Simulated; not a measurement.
# Ge: energies, forces and stress near the listed structure

Each case is one self-consistent run.

Computed with an electronic-structure code (DFT PBE, scalar-relativistic, plane waves, PAW, unless a step's input says otherwise).

1 further run of the same task is left out (set aside as unsound or not needed).

### 1 Starting point

The structure is hexagonal, space group P6_3/mmc (No. 194). Conventional cell: a = 3.998 Å, b = 3.998 Å, c = 6.599 Å, α = 90.00°, β = 90.00°, γ = 120.00°. Ge (site symmetry 3m) has 4 Ge at 2.45 to 2.47 Å as nearest neighbours.

Structure file:

```
Ge
1.0
     3.99759    0.00000    0.00000
    -1.99879    3.46201    0.00000
     0.00000    0.00000    6.59938
Ge
4
Direct
  0.66667 0.33333 0.06290
  0.33333 0.66667 0.56290
  0.66667 0.33333 0.43710
  0.33333 0.66667 0.93710
```

The structure comes from the Materials Project (structure only).

### 2 A change within a subgroup

What differs from the listed cell: strain xx, yy, zz, yz, xz, xy = -3.8, -3.8, +2.2, +0.0, +0.0, +0.0 %; atoms moved by 0.25 Å root mean square, at most 0.25 Å.

The input, input.yaml:

```yaml
crystal:
  lattice:
    - [3.8462372431, 0.0, 0.0]
    - [-1.9231186216, 3.3309391615, 0.0]
    - [0.0, 0.0, 6.7454881778]
  atoms:
    - { symbol: Ge, position: [0.6666666667, 0.3333333333, 0.0247403151] }
    - { symbol: Ge, position: [0.3333333333, 0.6666666667, 0.6005029678] }
    - { symbol: Ge, position: [0.6666666667, 0.3333333333, 0.3994970322] }
    - { symbol: Ge, position: [0.3333333333, 0.6666666667, 0.9752596849] }
basis:
  ecutwfc: 420
kpoints:
  mp_grid: { grid: [12, 12, 6] }
hamiltonian:
  xc: pbe
scf:
  occupations: { method: gaussian, width: 0.1 }
output:
  forces: true
  stress: true
  eigenvalues: true
  populations: true
```

Started as:

```bash
$ dft run input.yaml --threads 1 --pin off --max-ram 1331MiB --backend cpu --events-out ev --progress --plain --runs-dir out
```

Standard output, shortened:

```text
Warning: RAYON_NUM_THREADS=1 ignored (pool sized by the plan → 1); use --threads N
[...]
Pseudopotentials: kind: paw
Pseudopotential: Ge, paw, valence charge 14, recommended cutoff 420 eV (normal), Ge.paw
Functional definition: PBE
[...]
Crystal: 4 atoms, lattice volume = 86.420 Å³
Basis set: ecut = 420 eV, 1679 PW (Γ), exchange–correlation on 54×54×96 points (8 copies of the dense FFT grid, shifted against one another)
Bands: 34, of which v1, the nominal top of the filled ones, is band 28 counted from 1 (27 counted from 0)
Symmetry: 12 space group operations
Space group: P-3m1 (ITA 164), of the structure as read, at distance tolerance 4.4e-5 Å
k-points: 100 of 864
[...]
SCF iter   1: F=—  HF=-17178.188842 eV  |F-HF|=—  |Δ(HF+E_count)|=         —  Δρ=2.57e-3  dr2=1.87e-2  ethr=1.77e-3  ⟨swp⟩=5.8  Hψ=13093  notcnv=0
[...]
SCF iter   7: F=-17178.183545 eV  HF=-17178.183545 eV  |F-HF|=6.51e-10  |Δ(HF+E_count)|=   2.04e-7  Δρ=2.01e-6  dr2=3.40e-9  ethr=1.79e-10  ⟨swp⟩=7.7  Hψ=13048  notcnv=0
[...]
SCF converged after 7 iterations
Free energy (F): -17178.183545 eV
[...]
E sigma→0 (E₀):  -17178.179211 eV
Entropy (-TS):   -0.008668 eV (-2.167 meV/atom)
Fermi energy:    9.480774 eV
[...]
--- Forces (eV/Å), atoms counted from 1 ---
  atom   1  Ge     0.00000000     0.00000000     1.95727467
  atom   2  Ge     0.00000000     0.00000000    -2.11432344
  atom   3  Ge    -0.00000000    -0.00000000     2.11432344
  atom   4  Ge    -0.00000000    -0.00000000    -1.95727467
[...]
--- Stress (GPa, compression-positive) ---
       14.577712       0.000000      -0.000000
       -0.000000      14.577712      -0.000000
       -0.000000      -0.000000      -0.614559
  P = ⅓ Tr σ = 9.5136 GPa (95.136 kbar)
--- Band table (eV; the first three rows and the last of 100) ---
[...]
--- Löwdin populations: 4 sites ---
  site symbol       q [e]
     0     Ge     13.9234
     1     Ge     14.0237
     2     Ge     14.0237
     3     Ge     13.9234
  spilling = 0.001891 (of n_electrons = 56.000000)
```

It took 7.7 s on 1 thread of an x86-64 CPU, shared host; peak memory 0.54 GiB.

Per atom:

| atom | Löwdin electrons |
| --- | --- |
| Ge1 | 13.92 |
| Ge2 | 14.02 |
| Ge3 | 14.02 |
| Ge4 | 13.92 |

### 3 Variant: ecutwfc left out

Edit input.yaml of step 2 so:

```diff
@@ -10,4 +10,2 @@
     - { symbol: Ge, position: [0.3333333333, 0.6666666667, 0.9752596849] }
-basis:
-  ecutwfc: 420
 kpoints:
@@ -20,4 +18,3 @@
   forces: true
+  eigenvalues: true
   stress: true
-  eigenvalues: true
-  populations: true
```

Started as:

```bash
$ dft run input.yaml --threads 1 --pin off --max-ram 1331MiB --backend cpu --events-out ev --progress --plain --runs-dir out
```

Standard output, shortened:

```text
Warning: RAYON_NUM_THREADS=1 ignored (pool sized by the plan → 1); use --threads N
[...]
Pseudopotentials: kind: paw
Pseudopotential: Ge, paw, valence charge 14, recommended cutoff 420 eV (normal), Ge.paw
Functional definition: PBE
[...]
Crystal: 4 atoms, lattice volume = 86.420 Å³
Basis set: ecut = 420 eV, 1679 PW (Γ), exchange–correlation on 54×54×96 points (8 copies of the dense FFT grid, shifted against one another)
Bands: 34, of which v1, the nominal top of the filled ones, is band 28 counted from 1 (27 counted from 0)
Symmetry: 12 space group operations
Space group: P-3m1 (ITA 164), of the structure as read, at distance tolerance 4.4e-5 Å
k-points: 100 of 864
[...]
SCF iter   1: F=—  HF=-17178.188842 eV  |F-HF|=—  |Δ(HF+E_count)|=         —  Δρ=2.57e-3  dr2=1.87e-2  ethr=1.77e-3  ⟨swp⟩=5.8  Hψ=13093  notcnv=0
[...]
SCF iter   7: F=-17178.183545 eV  HF=-17178.183545 eV  |F-HF|=6.51e-10  |Δ(HF+E_count)|=   2.04e-7  Δρ=2.01e-6  dr2=3.40e-9  ethr=1.79e-10  ⟨swp⟩=7.7  Hψ=13048  notcnv=0
[...]
SCF converged after 7 iterations
Free energy (F): -17178.183545 eV
[...]
E sigma→0 (E₀):  -17178.179211 eV
Entropy (-TS):   -0.008668 eV (-2.167 meV/atom)
Fermi energy:    9.480774 eV
[...]
--- Forces (eV/Å), atoms counted from 1 ---
  atom   1  Ge     0.00000000     0.00000000     1.95727467
  atom   2  Ge     0.00000000     0.00000000    -2.11432344
  atom   3  Ge    -0.00000000    -0.00000000     2.11432344
  atom   4  Ge     0.00000000     0.00000000    -1.95727467
[...]
--- Stress (GPa, compression-positive) ---
       14.577712      -0.000000      -0.000000
       -0.000000      14.577712      -0.000000
       -0.000000      -0.000000      -0.614559
  P = ⅓ Tr σ = 9.5136 GPa (95.136 kbar)
--- Band table (eV; the first three rows and the last of 100) ---
[...]
```

Run time: 6.3 s. Hardware: 1 thread of an x86-64 CPU, shared host; peak memory 0.56 GiB.

| run | ending | energy change | pressure (GPa) | gap (eV) | force (eV/Å) | cycles | time |
| --- | --- | --- | --- | --- | --- | --- | --- |
| step 2 | converged | 0 | 9.5 | 0.00 | 2.11 | 7 | 7.7 s |
| variant | converged | 0.0 meV/atom | 9.5 | 0.00 | 2.11 | 7 | 6.3 s |

The changed keys (ecutwfc) make no visible difference here (energy 0.0 meV/atom).

### 4 Forces of step 2

Sizes of the forces (eV/Å): Ge1 1.96, Ge2 2.11, Ge3 2.11, Ge4 1.96.

### 5 A change within the space group

The change: strain xx, yy, zz, yz, xz, xy = +2.4, +2.4, +5.4, +0.0, +0.0, +0.0 %; atoms moved by 0.15 Å root mean square, at most 0.15 Å.

The input, input.yaml:

```yaml
crystal:
  lattice:
    - [4.094767155, 0.0, 0.0]
    - [-2.0473835775, 3.5461723788, 0.0]
    - [0.0, 0.0, 6.9577901665]
  atoms:
    - { symbol: Ge, position: [0.6666666667, 0.3333333333, 0.040171835] }
    - { symbol: Ge, position: [0.3333333333, 0.6666666667, 0.540171835] }
    - { symbol: Ge, position: [0.6666666667, 0.3333333333, 0.459828165] }
    - { symbol: Ge, position: [0.3333333333, 0.6666666667, 0.959828165] }
basis:
  ecutwfc: 420
kpoints:
  mp_grid: { grid: [12, 12, 6] }
hamiltonian:
  xc: pbe
scf:
  occupations: { method: gaussian, width: 0.1 }
output:
  forces: true
  stress: true
  eigenvalues: true
  populations: true
```

Started as:

```bash
$ dft run input.yaml --threads 1 --pin off --max-ram 1331MiB --backend cpu --events-out ev --progress --plain --runs-dir out
```

Standard output, shortened:

```text
Warning: RAYON_NUM_THREADS=1 ignored (pool sized by the plan → 1); use --threads N
[...]
Pseudopotentials: kind: paw
Pseudopotential: Ge, paw, valence charge 14, recommended cutoff 420 eV (normal), Ge.paw
Functional definition: PBE
[...]
Crystal: 4 atoms, lattice volume = 101.032 Å³
Basis set: ecut = 420 eV, 1967 PW (Γ), exchange–correlation on 60×60×96 points (8 copies of the dense FFT grid, shifted against one another)
Bands: 34, of which v1, the nominal top of the filled ones, is band 28 counted from 1 (27 counted from 0)
Symmetry: 24 space group operations
Space group: P63/mmc (ITA 194), of the structure as read, at distance tolerance 4.7e-5 Å
k-points: 76 of 864
[...]
SCF iter   1: F=—  HF=-17179.115968 eV  |F-HF|=—  |Δ(HF+E_count)|=         —  Δρ=1.43e-3  dr2=2.23e-3  ethr=1.77e-3  ⟨swp⟩=5.7  Hψ=9811  notcnv=0
[...]
SCF iter   6: F=-17179.114833 eV  HF=-17179.114833 eV  |F-HF|=9.28e-8  |Δ(HF+E_count)|=   1.21e-6  Δρ=8.87e-6  dr2=7.43e-8  ethr=1.79e-10  ⟨swp⟩=6.3  Hψ=11335  notcnv=0
[...]
SCF converged after 6 iterations
Free energy (F): -17179.114833 eV
[...]
E sigma→0 (E₀):  -17179.114178 eV
Entropy (-TS):   -0.001309 eV (-0.327 meV/atom)
Fermi energy:    7.424573 eV
[...]
--- Forces (eV/Å), atoms counted from 1 ---
  atom   1  Ge    -0.00000000     0.00000000     1.66358471
  atom   2  Ge    -0.00000000    -0.00000000     1.66358471
  atom   3  Ge    -0.00000000     0.00000000    -1.66358471
  atom   4  Ge    -0.00000000    -0.00000000    -1.66358471
[...]
--- Stress (GPa, compression-positive) ---
        2.460326       0.000000       0.000000
        0.000000       2.460326       0.000000
        0.000000       0.000000      -6.118083
  P = ⅓ Tr σ = -0.3991 GPa (-3.991 kbar)
--- Band table (eV; the first three rows and the last of 76) ---
[...]
--- Löwdin populations: 4 sites ---
  site symbol       q [e]
     0     Ge     13.9774
     1     Ge     13.9774
     2     Ge     13.9774
     3     Ge     13.9774
  spilling = 0.001611 (of n_electrons = 56.000000)
```

Wall time 6.6 s (1 thread of an x86-64 CPU, shared host); peak memory 0.54 GiB.

Per atom:

| atom | Löwdin electrons |
| --- | --- |
| Ge1 | 13.98 |
| Ge2 | 13.98 |
| Ge3 | 13.98 |
| Ge4 | 13.98 |

### 6 A further run, with the input changed

Edit input.yaml of step 5 so:

```diff
@@ -13,3 +13,3 @@
 kpoints:
-  mp_grid: { grid: [12, 12, 6] }
+  mp_grid: { grid: [1, 1, 1] }
 hamiltonian:
@@ -18,6 +18,6 @@
   occupations: { method: gaussian, width: 0.1 }
+  max_iter: 60
 output:
   forces: true
+  eigenvalues: true
   stress: true
-  eigenvalues: true
-  populations: true
```

Started as:

```bash
$ dft run input.yaml --threads 1 --pin off --max-ram 1331MiB --backend cpu --events-out ev --progress --plain --runs-dir out
```

Standard output, shortened:

```text
Warning: RAYON_NUM_THREADS=1 ignored (pool sized by the plan → 1); use --threads N
[...]
Pseudopotentials: kind: paw
Pseudopotential: Ge, paw, valence charge 14, recommended cutoff 420 eV (normal), Ge.paw
Functional definition: PBE
[...]
Crystal: 4 atoms, lattice volume = 101.032 Å³
Basis set: ecut = 420 eV, 1967 PW (Γ), exchange–correlation on 60×60×96 points (8 copies of the dense FFT grid, shifted against one another)
Bands: 34, of which v1, the nominal top of the filled ones, is band 28 counted from 1 (27 counted from 0)
Symmetry: 24 space group operations
Space group: P63/mmc (ITA 194), of the structure as read, at distance tolerance 4.7e-5 Å
k-points: 1
[...]
SCF iter   1: F=—  HF=-17161.475993 eV  |F-HF|=—  |Δ(HF+E_count)|=         —  Δρ=3.54e-2  dr2=1.36e0  ethr=1.77e-3  ⟨swp⟩=5.0  Hψ=128  notcnv=0
[...]
SCF iter  11: F=-17161.135765 eV  HF=-17161.135765 eV  |F-HF|=8.84e-8  |Δ(HF+E_count)|=   3.26e-6  Δρ=5.85e-6  dr2=6.52e-9  ethr=1.79e-10  ⟨swp⟩=10.0  Hψ=152  notcnv=0
[...]
SCF converged after 11 iterations
Free energy (F): -17161.135765 eV
[...]
E sigma→0 (E₀):  -17161.079311 eV
Entropy (-TS):   -0.112907 eV (-28.227 meV/atom)
Fermi energy:    7.224624 eV
[...]
--- Forces (eV/Å), atoms counted from 1 ---
  atom   1  Ge    -0.00000000    -0.00000000    -0.85367290
  atom   2  Ge     0.00000000     0.00000000    -0.85367290
  atom   3  Ge     0.00000000    -0.00000000     0.85367290
  atom   4  Ge    -0.00000000     0.00000000     0.85367290
[...]
--- Stress (GPa, compression-positive) ---
       74.982815       0.000000       0.000000
        0.000000      74.982815       0.000000
        0.000000       0.000000       4.686815
  P = ⅓ Tr σ = 51.5508 GPa (515.508 kbar)
--- Band table (eV) ---
[...]
```

Wall time 0.42 s (1 thread of an x86-64 CPU, shared host); peak memory 0.37 GiB.

### 7 A look at that input

The run converged and reported no error. It gives a pressure of 52 GPa, far from the sound run.

In the input, kpoints.mp_grid.grid is [1, 1, 1]. The zone is sampled at a single point, which suits only large cells or molecules.

The way back: set kpoints.mp_grid.grid to [12, 12, 6].

| run | ending | energy change | pressure (GPa) | gap (eV) | force (eV/Å) | cycles | time |
| --- | --- | --- | --- | --- | --- | --- | --- |
| step 5 | converged | 0 | -0.4 | 0.00 | 1.66 | 6 | 6.6 s |
| altered | converged | +4.49 eV/atom | 51.6 | 0.00 | 0.85 | 11 | 0.42 s |

Changing the k-point mesh moves the energy by +4.49 eV/atom, and the pressure goes from -0.4 to 51.6 GPa and the largest force goes from 1.66 to 0.85 eV/Å. Sampling errors of the energy have no fixed sign. Cost: 11 SCF cycles against 6, 0.42 s against 6.6 s.

[end of part 1 of 2]
